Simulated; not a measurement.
**Ionisation energy and size from Mg⁺ to Ar⁺**

How do ionisation energy and radius run along this set of elements? Each needs two runs, the species and its ion; the difference of their energies is the Δ-SCF value.

Program: a radial shooting solver on a logarithmic mesh, Libxc functionals. Level of theory: Dirac Kohn-Sham, PBEsol, spin-unpolarised, spherical densities, finite nucleus; open shells fill j = l - 1/2 first. These are calculated values, not measurements, unless marked.

## Step 1: The system

| Property | Result |
| --- | --- |
| species | Mg⁺, Al⁺, Si⁺, P⁺, S⁺, Cl⁺, Ar⁺ |
| runs | 14, each species and its next ion |

## Step 2: Mg⁺, [Ne] 3s1

The run's settings:

```text
Z 12
configuration [Ne] 3s1
relativity Dirac
functional pbe_sol,pbe_sol
spin unpolarised
j_filling energy
nucleus finite rms 3.057 fm
c 137.035999084
```

## Step 3: Mg²⁺, [Ne]

Settings, as their differences from step 2:

```diff
@@ -1,3 +1,3 @@
 Z 12
-configuration [Ne] 3s1
+configuration [Ne]
 relativity Dirac
```

## Step 4: Al⁺, [Ne] 3s2

The run's settings:

```text
Z 13
configuration [Ne] 3s2
relativity Dirac
functional pbe_sol,pbe_sol
spin unpolarised
j_filling energy
nucleus finite rms 3.061 fm
c 137.035999084
```

## Step 5: Al²⁺, [Ne] 3s1

Settings, as their differences from step 4:

```diff
@@ -1,3 +1,3 @@
 Z 13
-configuration [Ne] 3s2
+configuration [Ne] 3s1
 relativity Dirac
```

## Step 6: Si⁺, [Ne] 3s2 3p1

The run's settings:

```text
Z 14
configuration [Ne] 3s2 3p1
relativity Dirac
functional pbe_sol,pbe_sol
spin unpolarised
j_filling energy
nucleus finite rms 3.1224 fm
c 137.035999084
```

## Step 7: Si²⁺, [Ne] 3s2

Settings, as their differences from step 6:

```diff
@@ -1,3 +1,3 @@
 Z 14
-configuration [Ne] 3s2 3p1
+configuration [Ne] 3s2
 relativity Dirac
```

## Step 8: P⁺, [Ne] 3s2 3p2

The run's settings:

```text
Z 15
configuration [Ne] 3s2 3p2
relativity Dirac
functional pbe_sol,pbe_sol
spin unpolarised
j_filling energy
nucleus finite rms 3.1889 fm
c 137.035999084
```

## Step 9: P²⁺, [Ne] 3s2 3p1

Settings, as their differences from step 8:

```diff
@@ -1,3 +1,3 @@
 Z 15
-configuration [Ne] 3s2 3p2
+configuration [Ne] 3s2 3p1
 relativity Dirac
```

## Step 10: S⁺, [Ne] 3s2 3p3

The run's settings:

```text
Z 16
configuration [Ne] 3s2 3p3
relativity Dirac
functional pbe_sol,pbe_sol
spin unpolarised
j_filling energy
nucleus finite rms 3.2611 fm
c 137.035999084
```

## Step 11: S²⁺, [Ne] 3s2 3p2

Settings, as their differences from step 10:

```diff
@@ -1,3 +1,3 @@
 Z 16
-configuration [Ne] 3s2 3p3
+configuration [Ne] 3s2 3p2
 relativity Dirac
```

## Step 12: Cl⁺, [Ne] 3s2 3p4

The run's settings:

```text
Z 17
configuration [Ne] 3s2 3p4
relativity Dirac
functional pbe_sol,pbe_sol
spin unpolarised
j_filling energy
nucleus finite rms 3.3654 fm
c 137.035999084
```

## Step 13: Cl²⁺, [Ne] 3s2 3p3

Settings, as their differences from step 12:

```diff
@@ -1,3 +1,3 @@
 Z 17
-configuration [Ne] 3s2 3p4
+configuration [Ne] 3s2 3p3
 relativity Dirac
```

## Step 14: Ar⁺, [Ne] 3s2 3p5

The run's settings:

```text
Z 18
configuration [Ne] 3s2 3p5
relativity Dirac
functional pbe_sol,pbe_sol
spin unpolarised
j_filling energy
nucleus finite rms 3.4274 fm
c 137.035999084
```

## Step 15: Ar²⁺, [Ne] 3s2 3p4

Settings, as their differences from step 14:

```diff
@@ -1,3 +1,3 @@
 Z 18
-configuration [Ne] 3s2 3p5
+configuration [Ne] 3s2 3p4
 relativity Dirac
```

Q: Predict the outcome of this session. Wanted: for each run, species; configuration; Δ-SCF; NIST; −ε(HOMO); its level; widest level; its <r>.

As calculated:

| species | configuration | Δ-SCF (eV) | NIST (eV) | −ε(HOMO) (eV) | its level | widest level | its <r> (bohr) |
| --- | --- | --- | --- | --- | --- | --- | --- |
| Mg⁺ | [Ne] 3s1 | 14.816 | 15.035 (exp.) | 11.310 | 3s1/2 | 3s1/2 | 2.80 |
| Al⁺ | [Ne] 3s2 | 19.171 | 18.829 (exp.) | 14.774 | 3s1/2 | 3s1/2 | 2.38 |
| Si⁺ | [Ne] 3s2 3p1 | 15.991 | 16.346 (exp.) | 11.647 | 3p1/2 | 3p1/2 | 2.45 |
| P⁺ | [Ne] 3s2 3p2 | 19.147 | 19.769 (semi-emp.) | 14.207 | 3p1/2 | 3p1/2 | 2.13 |
| S⁺ | [Ne] 3s2 3p3 | 22.186 | 23.338 (exp.) | 16.706 | 3p3/2 | 3p3/2 | 1.90 |
| Cl⁺ | [Ne] 3s2 3p4 | 25.330 | 23.814 (exp.) | 19.319 | 3p3/2 | 3p3/2 | 1.71 |
| Ar⁺ | [Ne] 3s2 3p5 | 28.522 | 27.630 (exp.) | 21.993 | 3p3/2 | 3p3/2 | 1.56 |

In words: Reference values: NIST Atomic Spectra Database (exp. measured, semi-emp. semi-empirical, theory a theoretical value adopted there). By these runs, which need not match the measured order, Ar⁺ holds its electron most tightly (28.522 eV) and Mg⁺ least (14.816 eV); the widest outer orbital is the 3s1/2 of Mg⁺. The Δ-SCF values miss the measured or semi-empirical entries by -0.0 % in the signed mean; the largest miss is +6.4 % (Cl⁺). Spin polarisation and multiplet splitting are left out, so open shells lie too high by an amount that depends on their filling.

**Sources of the measured values.**

NIST Atomic Spectra Database reports: ionisation energy of Mg⁺ 15.0353 eV; ionisation energy of Al⁺ 18.8285 eV; ionisation energy of Si⁺ 16.3458 eV; ionisation energy of S⁺ 23.3379 eV; ionisation energy of Cl⁺ 23.8136 eV; ionisation energy of Ar⁺ 27.6297 eV.

Run times: 14 timed runs behind this took 0.04 to 0.06 s of wall time each (median 0.06 s), on one thread (processor not recorded).
